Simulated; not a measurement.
# HfB: biaxial against axial strain, part 2 of 3

The task, for HfB: strain the cell in the xy plane and along z independently.

DFT PBE, scalar-relativistic, plane waves, PAW.

## 13. At p = -0.050, q = 0.025

input.yaml reads:

```yaml
crystal:
  lattice:
    - [0.0, 2.1945, 2.36775]
    - [2.1945, 0.0, 2.36775]
    - [2.1945, 2.1945, 0.0]
  atoms:
    - { symbol: Hf, position: [0.5, 0.5, 0.5] }
    - { symbol: B, position: [0.0, 0.0, 0.0] }
basis:
  ecutwfc: 420
kpoints:
  mp_grid: { grid: [18, 18, 18] }
hamiltonian:
  xc: pbe
scf:
  occupations: { method: gaussian, width: 0.15 }
output:
  forces: true
  stress: true
  eigenvalues: true
  write_density: true
  write_potential: true
  elf: true
  volumetric_format: npy
```

Command:

```bash
> dft run input.yaml --threads 1 --pin off --max-ram 2560MiB --backend cpu --events-out ev --progress --plain --runs-dir out
```

The log of the run:

```text
Warning: RAYON_NUM_THREADS=1 ignored (pool sized by the plan → 1); use --threads N
Engine: dft, aarch64-unknown-linux-gnu
[... 4 set-up lines as earlier in the session ...]
  parameter kappa = 0.804
  parameter beta = 0.06672455060314922
  exchange = pbe_x(kappa = kappa, mu = beta*pi^2/3)
  correlation = pbe_c(beta = beta)
Crystal: 2 atoms, lattice volume = 22.805 Å³
Basis set: ecut = 420 eV, 459 PW (Γ), exchange–correlation on 48×48×48 points (8 copies of the dense FFT grid, shifted against one another)
Bands: 19, of which v1, the nominal top of the filled ones, is band 15 counted from 1 (14 counted from 0)
Symmetry: 16 space group operations
Space group: I4/mmm (ITA 139), of the structure as read, at distance tolerance 2.8e-5 Å
k-points: 480 of 5832
Non-local potential: Hf, projectors of the file, l = 0: 3, l = 1: 2, l = 2: 2, l = 3: 3
Non-local potential: B, projectors of the file, l = 0: 2, l = 1: 2, l = 2: 1
PAW form: soft (Blöchl's): semilocal exchange-correlation on the pseudo side does not see the compensation charge
PAW one-centre angular grid: Hf, 590 points (default); XC on 64 Gauss nodes
PAW one-centre angular grid: B, 110 points (default); XC on 64 Gauss nodes
Initial density: superposition of atomic densities (neutral atoms: chi_scale 0, normalization atom), corrected by the library's trained network
Initial wavefunctions: pseudopotential atomic-orbital guess
Functional: x = pbe(κ = 0.804, μ = 0.2195149727645171), c = pbe(β = 0.06672455060314922)
SCF iter   1: F=—  HF=-15877.166113 eV  |F-HF|=—  |Δ(HF+E_count)|=         —  Δρ=4.28e-3  dr2=2.42e-3  ethr=1.77e-3  ⟨swp⟩=4.9  Hψ=38487  notcnv=0
preconditioner: auto → Kerker (q_TF=auto, 2.840 Å⁻¹)  [metal: Δε(μ)=0.033 eV  Ē_g=18.329 eV  σ=0.150 eV  W_gap=0.12  n_scr=10 (ndim 8)  ℏωp=40.4 eV  f_vac=0.000  D(μ)=0.84/eV (n_scr^D=8)]
SCF iter   2: F=—  HF=-15877.166118 eV  |F-HF|=—  |Δ(HF+E_count)|=   4.18e-6  Δρ=2.62e-3  dr2=9.39e-4  ethr=8.34e-6  ⟨swp⟩=1.6  Hψ=14067  notcnv=0  defer=1
SCF iter   3: F=—  HF=-15877.166078 eV  |F-HF|=—  |Δ(HF+E_count)|=   3.95e-5  Δρ=3.40e-4  dr2=2.08e-5  ethr=3.24e-6  ⟨swp⟩=2.0  Hψ=10631  notcnv=0  defer=1
SCF iter   4: F=—  HF=-15877.166088 eV  |F-HF|=—  |Δ(HF+E_count)|=   1.00e-5  Δρ=1.43e-4  dr2=4.20e-6  ethr=7.16e-8  ⟨swp⟩=2.8  Hψ=17943  notcnv=0  defer=1
SCF iter   5: F=—  HF=-15877.166079 eV  |F-HF|=—  |Δ(HF+E_count)|=   9.42e-6  Δρ=5.88e-5  dr2=2.89e-7  ethr=1.45e-8  ⟨swp⟩=2.3  Hψ=16206  notcnv=0  defer=1
SCF iter   6: F=—  HF=-15877.166079 eV  |F-HF|=—  |Δ(HF+E_count)|=   2.70e-7  Δρ=1.37e-5  dr2=1.96e-8  ethr=3.45e-10  ⟨swp⟩=9.4  Hψ=64425  notcnv=0
SCF iter   7: F=-15877.166079 eV  HF=-15877.166079 eV  |F-HF|=5.86e-10  |Δ(HF+E_count)|=   3.81e-8  Δρ=1.97e-6  dr2=3.49e-10  ethr=6.75e-11  ⟨swp⟩=9.0  Hψ=65045  notcnv=0
SCF 1 converged in 7 iterations: F = -15877.166079 eV  dr2 = 3.49e-10
SCF converged after 7 iterations
Free energy (F): -15877.166079 eV
Harris-Foulkes:  -15877.166079 eV  (|F-HF|=5.86e-10)
Internal energy: -15877.156606 eV  (E = F + TS)
E sigma→0 (E₀):  -15877.161343 eV
Entropy (-TS):   -0.009473 eV (-4.736 meV/atom)
Fermi energy:    21.372889 eV
--- Per-component energies (eV) ---
  E_band       = 176.520099
  E_kinetic    = 485.958757
  E_local      = -4809.369720  (includes V_loc(G=0)·N_el)
  E_nonlocal   = -1228.583285
  E_hartree    = 2314.317743
  E_xc         = -337.374149
  E_vxc        = -311.214296  (∫ρ·V_xc dr)
  E_paw        = -7010.403453  (= ΣΔE_a)
  E_vpaw       = 1411.093762  (= ΣTr[D̂ρ^β])
  E_aug_tail   = -0.000004  (compensation charges beyond the density's cutoff)
  E_ewald      = -5291.702496
  E_smearing   = -0.009473  (= −TS)
  E_closure    = -0.000000  (closes the sum)
  Σ components = -15877.166079   (vs F -15877.166079, Δ=0.00e0)
--- Forces (eV/Å), atoms counted from 1 ---
  atom   1  Hf     0.00000000     0.00000000    -0.00000000
  atom   2  B     -0.00000000     0.00000000     0.00000000
  max |Σ_I F_I| component: 4.89e-29 eV/Å
--- Stress (GPa, compression-positive) ---
       72.178427       0.000000       0.000000
        0.000000      72.178427       0.000000
        0.000000       0.000000      24.866908
  P = ⅓ Tr σ = 56.4079 GPa (564.079 kbar)
--- Band table (eV; the first three rows and the last of 480) ---
  k-point 0: bands = ["-38.2139", "-6.6967", "-6.6967", "-6.6783", "11.5504", "11.7959", "11.8038", "11.8038", "11.8132", "11.9181", "11.9293", "11.9293", "22.9162", "23.9411", "23.9411", "25.0741", "25.2185", "25.8756", "25.8756"]
  k-point 1: bands = ["-38.2119", "-6.7256", "-6.6979", "-6.6857", "11.6469", "11.7985", "11.8063", "11.8065", "11.8149", "11.9166", "11.9265", "11.9287", "22.8243", "23.5457", "23.9286", "24.4269", "24.9915", "25.8536", "26.4268"]
  k-point 2: bands = ["-38.2061", "-6.8148", "-6.7014", "-6.6999", "11.7849", "11.8076", "11.8136", "11.8199", "11.9116", "11.9157", "11.9279", "11.9598", "22.3934", "22.7418", "23.4810", "24.2844", "24.6065", "26.2195", "27.6224"]
  k-point 479: bands = ["-38.1409", "-7.5078", "-6.9587", "-6.9587", "11.8480", "11.8480", "11.8587", "11.8755", "11.8755", "11.8790", "11.8887", "14.2313", "20.0511", "20.0596", "24.5142", "24.5142", "27.9865", "29.8409", "29.8409"]
```

Run time: 16 s. Hardware: 1 thread of Arm Neoverse V1, shared host; peak memory 0.44 GiB.

Axes a, b and c in the maps are those of this run's conventional cell (a, b, c = 3.103, 3.103, 4.736 Å).

Density in a lattice plane of the grid's cell (edges 3.10 and 4.74 Å, at 0.000 of the third edge), which holds Hf and B.

Ten even steps from '0' (0.18 e/Å³) to '9' (34.25 e/Å³):
```
0000000000000000
0000000000000000
0000000000000000
0000000000000000
0000000000000000
0000000000000000
1100000000000001
4320000000000023
8641000000000146
9852000000000258
8641000000000146
4320000000000023
1100000000000001
0000000000000000
0000000000000000
0000000000000000
0000000000000000
0000000000000000
0000000000000000
0000000000000000
```
Columns run along the first of these edges and rows up along the second, over one cell in 16 and 20 even steps from the bottom left corner. Atoms in the plane (fractional): Hf at (0.00, 0.50), B at (0.00, 0.00).

ELF in the same plane.

Ten even steps from '0' (0.02) to '9' (0.84):
```
0147885333588741
4578875434578875
7888875434578888
6666654444456666
2222233444332222
4321112343211123
8763111333111367
9997311232113799
9998521232125899
9999621232126999
9998521232125899
9997311232113799
8763111333111367
4321112343211123
2222233444332222
6666654444456666
7888875434578888
4578875434578875
0147885333588741
0027885333588720
```
Columns run along the first of these edges and rows up along the second, over one cell in 16 and 20 even steps from the bottom left corner. Atoms in the plane (fractional): Hf at (0.00, 0.50), B at (0.00, 0.00).

Both are smooth fields of the valence electrons: close to the nuclei they are not physical.

Outside the cores ELF peaks at 0.76 beside B, off the lines to its neighbours, 0.8 Å from B.

## 14. At p = -0.025, q = -0.050

input.yaml reads:

```yaml
crystal:
  lattice:
    - [0.0, 2.25225, 2.1945]
    - [2.25225, 0.0, 2.1945]
    - [2.25225, 2.25225, 0.0]
  atoms:
    - { symbol: Hf, position: [0.5, 0.5, 0.5] }
    - { symbol: B, position: [0.0, 0.0, 0.0] }
basis:
  ecutwfc: 420
kpoints:
  mp_grid: { grid: [18, 18, 18] }
hamiltonian:
  xc: pbe
scf:
  occupations: { method: gaussian, width: 0.15 }
output:
  forces: true
  stress: true
  eigenvalues: true
```

Command:

```bash
> dft run input.yaml --threads 1 --pin off --max-ram 2560MiB --backend cpu --events-out ev --progress --plain --runs-dir out
```

The log of the run, shortened:

```text
[...]
SCF converged after 6 iterations
Free energy (F): -15877.118735 eV
[...]
E sigma→0 (E₀):  -15877.113281 eV
Entropy (-TS):   -0.010906 eV (-5.453 meV/atom)
Fermi energy:    21.900431 eV
[...]
--- Forces (eV/Å), atoms counted from 1 ---
  atom   1  Hf     0.00000000     0.00000000     0.00000000
  atom   2  B      0.00000000     0.00000000     0.00000000
[...]
--- Stress (GPa, compression-positive) ---
       57.386550       0.000000       0.000000
        0.000000      57.386550       0.000000
        0.000000       0.000000      75.388794
  P = ⅓ Tr σ = 63.3873 GPa (633.873 kbar)
--- Band table (eV; the first three rows and the last of 480) ---
  k-point 0: bands = ["-37.5662", "-6.0436", "-6.0156", "-6.0156", "12.0238", "12.4504", "12.4504", "12.4511", "12.4635", "12.5832", "12.5832", "12.5880", "24.0181", "24.0181", "24.3709", "26.1823", "26.1823", "26.2591", "26.4479"]
[...]
```

Run time: 9.3 s. Hardware: 1 thread of Arm Neoverse V1, shared host; peak memory 0.45 GiB.

## 15. Point p = -0.025, q = 0.000

Edit input.yaml of step 14 so:

```diff
@@ -2,4 +2,4 @@
   lattice:
-    - [0.0, 2.25225, 2.1945]
-    - [2.25225, 0.0, 2.1945]
+    - [0.0, 2.25225, 2.31]
+    - [2.25225, 0.0, 2.31]
     - [2.25225, 2.25225, 0.0]
```

Command:

```bash
> dft run input.yaml --threads 1 --pin off --max-ram 2560MiB --backend cpu --events-out ev --progress --plain --runs-dir out
```

The log of the run, shortened:

```text
[...]
SCF converged after 7 iterations
Free energy (F): -15877.514930 eV
[...]
E sigma→0 (E₀):  -15877.509468 eV
Entropy (-TS):   -0.010923 eV (-5.462 meV/atom)
Fermi energy:    20.754997 eV
[...]
--- Forces (eV/Å), atoms counted from 1 ---
  atom   1  Hf     0.00000000    -0.00000000    -0.00000000
  atom   2  B     -0.00000000     0.00000000     0.00000000
[...]
--- Stress (GPa, compression-positive) ---
       50.201740       0.000000       0.000000
        0.000000      50.201740       0.000000
        0.000000       0.000000      35.271365
  P = ⅓ Tr σ = 45.2249 GPa (452.249 kbar)
--- Band table (eV; the first three rows and the last of 480) ---
  k-point 0: bands = ["-38.9221", "-7.4098", "-7.4098", "-7.3996", "11.0214", "11.0905", "11.0930", "11.0930", "11.0981", "11.2007", "11.2045", "11.2045", "22.7346", "23.0639", "23.0639", "24.8029", "24.9152", "25.0172", "25.0172"]
[...]
```

Run time: 12 s. Hardware: 1 thread of Arm Neoverse V1, shared host; peak memory 0.45 GiB.

## 16. At p = -0.025, q = 0.050

Edit input.yaml of step 15 so:

```diff
@@ -2,4 +2,4 @@
   lattice:
-    - [0.0, 2.25225, 2.31]
-    - [2.25225, 0.0, 2.31]
+    - [0.0, 2.25225, 2.4255]
+    - [2.25225, 0.0, 2.4255]
     - [2.25225, 2.25225, 0.0]
@@ -20 +20,5 @@
   eigenvalues: true
+  write_density: true
+  write_potential: true
+  elf: true
+  volumetric_format: npy
```

Command:

```bash
> dft run input.yaml --threads 1 --pin off --max-ram 2560MiB --backend cpu --events-out ev --progress --plain --runs-dir out
```

The log of the run, shortened:

```text
[...]
SCF converged after 7 iterations
Free energy (F): -15877.664932 eV
[...]
E sigma→0 (E₀):  -15877.659786 eV
Entropy (-TS):   -0.010292 eV (-5.146 meV/atom)
Fermi energy:    19.719064 eV
[...]
--- Forces (eV/Å), atoms counted from 1 ---
  atom   1  Hf     0.00000000    -0.00000000    -0.00000000
  atom   2  B     -0.00000000     0.00000000    -0.00000000
[...]
--- Stress (GPa, compression-positive) ---
       44.522990       0.000000       0.000000
        0.000000      44.522990       0.000000
        0.000000       0.000000       7.595776
  P = ⅓ Tr σ = 32.2139 GPa (322.139 kbar)
--- Band table (eV; the first three rows and the last of 480) ---
  k-point 0: bands = ["-40.1779", "-8.6904", "-8.6806", "-8.6806", "9.8264", "9.8372", "9.8389", "9.8389", "9.9223", "9.9312", "9.9312", "10.1263", "21.2785", "22.1989", "22.1989", "23.2257", "23.4034", "23.9253", "23.9253"]
[...]
```

Wall time 18 s (1 thread of Arm Neoverse V1, shared host); peak memory 0.45 GiB.

The maps below are laid out on this run's own conventional cell (a, b, c = 3.185, 3.185, 4.851 Å).

Density in a lattice plane of the grid's cell (edges 3.19 and 4.85 Å, at 0.000 of the third edge), which holds Hf and B.

Ten even steps from ' ' (0.16 e/Å³) to '@' (34.19 e/Å³):
```
                                
                                
                                
                                
                                
                                
....                          ..
----..                      ..--
##**==..                  ..==**
@@%%++::                  ::++%%
##**==..                  ..==**
----..                      ..--
....                          ..
                                
                                
                                
                                
                                
                                
                                
```
Columns run along the first of these edges and rows up along the second, over one cell in 16 and 20 even steps from the bottom left corner. Atoms in the plane (fractional): Hf at (0.00, 0.50), B at (0.00, 0.00).

ELF in the same plane.

Ten even steps from ' ' (0.02) to '@' (0.84):
```
  ..==%%%%%%**------**%%%%%%==..
==++##%%%%##++==--==++##%%%%##++
##%%%%%%%%**++==--==++**%%%%%%%%
**********++==========++********
::::::::::----======----::::::::
----::......::--==--::......::--
%%##++--..  ..------..  ..--++##
@@@@@@**--....::--::....--**@@@@
@@@@@@%%++::..::--::..::++%%@@@@
%%@@@@@@**::..::--::..::**@@@@@@
@@@@@@%%++::..::--::..::++%%@@@@
@@@@@@**--....::--::....--**@@@@
%%##++--..  ..------..  ..--++##
----::......::--==--::......::--
::::::::::----======----::::::::
**********++==========++********
##%%%%%%%%**++==--==++**%%%%%%%%
==++##%%%%##++==--==++##%%%%##++
  ..==%%%%%%**------**%%%%%%==..
    --##%%%%**------**%%%%##--  
```
Columns run along the first of these edges and rows up along the second, over one cell in 16 and 20 even steps from the bottom left corner. Atoms in the plane (fractional): Hf at (0.00, 0.50), B at (0.00, 0.00).

Both are smooth fields of the valence electrons: close to the nuclei they are not physical.

Outside the cores ELF peaks at 0.76 beside B, off the lines to its neighbours, 0.9 Å from B.

## 17. Point p = 0.000, q = -0.025

input.yaml reads:

```yaml
crystal:
  lattice:
    - [0.0, 2.31, 2.25225]
    - [2.31, 0.0, 2.25225]
    - [2.31, 2.31, 0.0]
  atoms:
    - { symbol: Hf, position: [0.5, 0.5, 0.5] }
    - { symbol: B, position: [0.0, 0.0, 0.0] }
basis:
  ecutwfc: 420
kpoints:
  mp_grid: { grid: [18, 18, 18] }
hamiltonian:
  xc: pbe
scf:
  occupations: { method: gaussian, width: 0.15 }
output:
  forces: true
  stress: true
  eigenvalues: true
```

Command:

```bash
> dft run input.yaml --threads 1 --pin off --max-ram 2560MiB --backend cpu --events-out ev --progress --plain --runs-dir out
```

The log of the run, shortened:

```text
[...]
SCF converged after 7 iterations
Free energy (F): -15877.669059 eV
[...]
E sigma→0 (E₀):  -15877.663425 eV
Entropy (-TS):   -0.011267 eV (-5.633 meV/atom)
Fermi energy:    20.210512 eV
[...]
--- Forces (eV/Å), atoms counted from 1 ---
  atom   1  Hf     0.00000000     0.00000000     0.00000000
  atom   2  B     -0.00000000     0.00000000     0.00000000
[...]
--- Stress (GPa, compression-positive) ---
       32.527963       0.000000       0.000000
        0.000000      32.527963       0.000000
        0.000000       0.000000      46.848870
  P = ⅓ Tr σ = 37.3016 GPa (373.016 kbar)
--- Band table (eV; the first three rows and the last of 480) ---
  k-point 0: bands = ["-39.5769", "-8.0801", "-8.0664", "-8.0664", "10.4357", "10.4357", "10.4382", "10.4395", "10.5361", "10.5361", "10.5400", "10.5495", "22.2819", "22.2819", "22.5988", "24.2432", "24.2432", "24.3055", "24.4548"]
[...]
```

It took 12 s on 1 thread of Arm Neoverse V1, shared host; peak memory 0.46 GiB.

## 18. Point p = 0.000, q = 0.025

Edit input.yaml of step 17 so:

```diff
@@ -2,4 +2,4 @@
   lattice:
-    - [0.0, 2.31, 2.25225]
-    - [2.31, 0.0, 2.25225]
+    - [0.0, 2.31, 2.36775]
+    - [2.31, 0.0, 2.36775]
     - [2.31, 2.31, 0.0]
```

Command:

```bash
> dft run input.yaml --threads 1 --pin off --max-ram 2560MiB --backend cpu --events-out ev --progress --plain --runs-dir out
```

The log of the run, shortened:

```text
Warning: RAYON_NUM_THREADS=1 ignored (pool sized by the plan → 1); use --threads N
[...]
[... 4 set-up lines as earlier in the session ...]
[...]
Crystal: 2 atoms, lattice volume = 25.269 Å³
[...]
  atom   2  B     -0.00000000     0.00000000     0.00000000
[...]
--- Stress (GPa, compression-positive) ---
       27.367205       0.000000       0.000000
        0.000000      27.367205       0.000000
        0.000000       0.000000      15.709445
  P = ⅓ Tr σ = 23.4813 GPa (234.813 kbar)
--- Band table (eV; the first three rows and the last of 480) ---
  k-point 0: bands = ["-40.8417", "-9.3503", "-9.3498", "-9.3498", "9.1679", "9.1683", "9.1721", "9.1721", "9.2517", "9.2547", "9.2547", "9.6589", "21.1018", "21.3973", "21.3973", "22.9943", "23.0688", "23.1611", "23.1611"]
[...]
```

It took 13 s on 1 thread of Arm Neoverse V1, shared host; peak memory 0.47 GiB.

## 19. p = 0.025, q = -0.050

Edit input.yaml of step 18 so:

```diff
@@ -2,5 +2,5 @@
   lattice:
-    - [0.0, 2.31, 2.36775]
-    - [2.31, 0.0, 2.36775]
-    - [2.31, 2.31, 0.0]
+    - [0.0, 2.36775, 2.1945]
+    - [2.36775, 0.0, 2.1945]
+    - [2.36775, 2.36775, 0.0]
   atoms:
```

Command:

```bash
> dft run input.yaml --threads 1 --pin off --max-ram 2560MiB --backend cpu --events-out ev --progress --plain --runs-dir out
```

The log of the run, shortened:

```text
[...]
SCF converged after 7 iterations
Free energy (F): -15877.649124 eV
[...]
E sigma→0 (E₀):  -15877.643271 eV
Entropy (-TS):   -0.011706 eV (-5.853 meV/atom)
Fermi energy:    19.731186 eV
[...]
--- Forces (eV/Å), atoms counted from 1 ---
  atom   1  Hf     0.00000000    -0.00000000    -0.00000000
  atom   2  B      0.00000000     0.00000000     0.00000000
[...]
--- Stress (GPa, compression-positive) ---
       18.648017       0.000000      -0.000000
        0.000000      18.648017      -0.000000
       -0.000000      -0.000000      59.263509
  P = ⅓ Tr σ = 32.1865 GPa (321.865 kbar)
--- Band table (eV; the first three rows and the last of 480) ---
  k-point 0: bands = ["-40.1806", "-8.7237", "-8.6703", "-8.6703", "9.8297", "9.8297", "9.8345", "9.8355", "9.9210", "9.9210", "9.9328", "10.1292", "21.5903", "21.5903", "22.5051", "23.3977", "23.5478", "23.5478", "24.1062"]
[...]
```

It took 12 s on 1 thread of Arm Neoverse V1, shared host; peak memory 0.46 GiB.

## 20. Point p = 0.025, q = 0.000

Edit input.yaml of step 19 so:

```diff
@@ -2,4 +2,4 @@
   lattice:
-    - [0.0, 2.36775, 2.1945]
-    - [2.36775, 0.0, 2.1945]
+    - [0.0, 2.36775, 2.31]
+    - [2.36775, 0.0, 2.31]
     - [2.36775, 2.36775, 0.0]
```

Command:

```bash
> dft run input.yaml --threads 1 --pin off --max-ram 2560MiB --backend cpu --events-out ev --progress --plain --runs-dir out
```

The log of the run, shortened:

```text
[...]
SCF converged after 7 iterations
Free energy (F): -15877.982317 eV
[...]
E sigma→0 (E₀):  -15877.976313 eV
Entropy (-TS):   -0.012009 eV (-6.004 meV/atom)
Fermi energy:    18.667818 eV
[...]
--- Forces (eV/Å), atoms counted from 1 ---
  atom   1  Hf     0.00000000    -0.00000000    -0.00000000
  atom   2  B      0.00000000     0.00000000     0.00000000
[...]
--- Stress (GPa, compression-positive) ---
       13.751745       0.000000      -0.000000
        0.000000      13.751745      -0.000000
       -0.000000      -0.000000      24.943063
  P = ⅓ Tr σ = 17.4822 GPa (174.822 kbar)
--- Band table (eV; the first three rows and the last of 480) ---
  k-point 0: bands = ["-41.4526", "-9.9673", "-9.9653", "-9.9653", "8.5546", "8.5580", "8.5580", "8.5622", "8.6334", "8.6334", "8.6364", "9.2387", "20.6813", "20.6813", "20.9654", "22.4741", "22.4741", "22.5068", "22.6375"]
[...]
```

It took 13 s on 1 thread of Arm Neoverse V1, shared host; peak memory 0.47 GiB.

## 21. Point p = 0.025, q = 0.050

Edit input.yaml of step 20 so:

```diff
@@ -2,4 +2,4 @@
   lattice:
-    - [0.0, 2.36775, 2.31]
-    - [2.36775, 0.0, 2.31]
+    - [0.0, 2.36775, 2.4255]
+    - [2.36775, 0.0, 2.4255]
     - [2.36775, 2.36775, 0.0]
```

Command:

```bash
> dft run input.yaml --threads 1 --pin off --max-ram 2560MiB --backend cpu --events-out ev --progress --plain --runs-dir out
```

The log of the run, shortened:

```text
[...]
SCF converged after 7 iterations
Free energy (F): -15878.080932 eV
[...]
E sigma→0 (E₀):  -15878.074690 eV
Entropy (-TS):   -0.012483 eV (-6.242 meV/atom)
Fermi energy:    17.710264 eV
[...]
--- Forces (eV/Å), atoms counted from 1 ---
  atom   1  Hf     0.00000000     0.00000000    -0.00000000
  atom   2  B     -0.00000000    -0.00000000     0.00000000
[...]
--- Stress (GPa, compression-positive) ---
       10.033806       0.000000       0.000000
        0.000000      10.033806       0.000000
        0.000000       0.000000       1.097924
  P = ⅓ Tr σ = 7.0552 GPa (70.552 kbar)
--- Band table (eV; the first three rows and the last of 480) ---
  k-point 0: bands = ["-42.6326", "-11.1584", "-11.1493", "-11.1493", "7.3699", "7.3752", "7.3808", "7.3808", "7.4385", "7.4410", "7.4410", "8.4438", "19.5938", "19.8586", "19.8586", "21.3380", "21.3660", "21.4666", "21.4666"]
[...]
```

It took 12 s on 1 thread of Arm Neoverse V1, shared host; peak memory 0.48 GiB.

## 22. At p = 0.050, q = -0.025

Edit input.yaml of step 21 so:

```diff
@@ -2,5 +2,5 @@
   lattice:
-    - [0.0, 2.36775, 2.4255]
-    - [2.36775, 0.0, 2.4255]
-    - [2.36775, 2.36775, 0.0]
+    - [0.0, 2.4255, 2.25225]
+    - [2.4255, 0.0, 2.25225]
+    - [2.4255, 2.4255, 0.0]
   atoms:
```

Command:

```bash
> dft run input.yaml --threads 1 --pin off --max-ram 2560MiB --backend cpu --events-out ev --progress --plain --runs-dir out
```

The log of the run, shortened:

```text
[...]
SCF converged after 6 iterations
Free energy (F): -15877.922722 eV
[...]
E sigma→0 (E₀):  -15877.916270 eV
Entropy (-TS):   -0.012903 eV (-6.451 meV/atom)
Fermi energy:    18.218644 eV
[...]
--- Forces (eV/Å), atoms counted from 1 ---
  atom   1  Hf     0.00000000    -0.00000000    -0.00000000
  atom   2  B     -0.00000000     0.00000000     0.00000000
[...]
--- Stress (GPa, compression-positive) ---
        3.203846       0.000000      -0.000000
        0.000000       3.203846      -0.000000
       -0.000000      -0.000000      35.186623
  P = ⅓ Tr σ = 13.8648 GPa (138.648 kbar)
--- Band table (eV; the first three rows and the last of 480) ---
  k-point 0: bands = ["-42.0131", "-10.5455", "-10.5301", "-10.5301", "7.9935", "7.9943", "7.9943", "8.0060", "8.0645", "8.0645", "8.0737", "8.8613", "20.0464", "20.0464", "20.8662", "21.6789", "21.8548", "21.8548", "22.3079"]
[...]
```

It took 11 s on 1 thread of Arm Neoverse V1, shared host; peak memory 0.47 GiB.

[end of part 2 of 3]
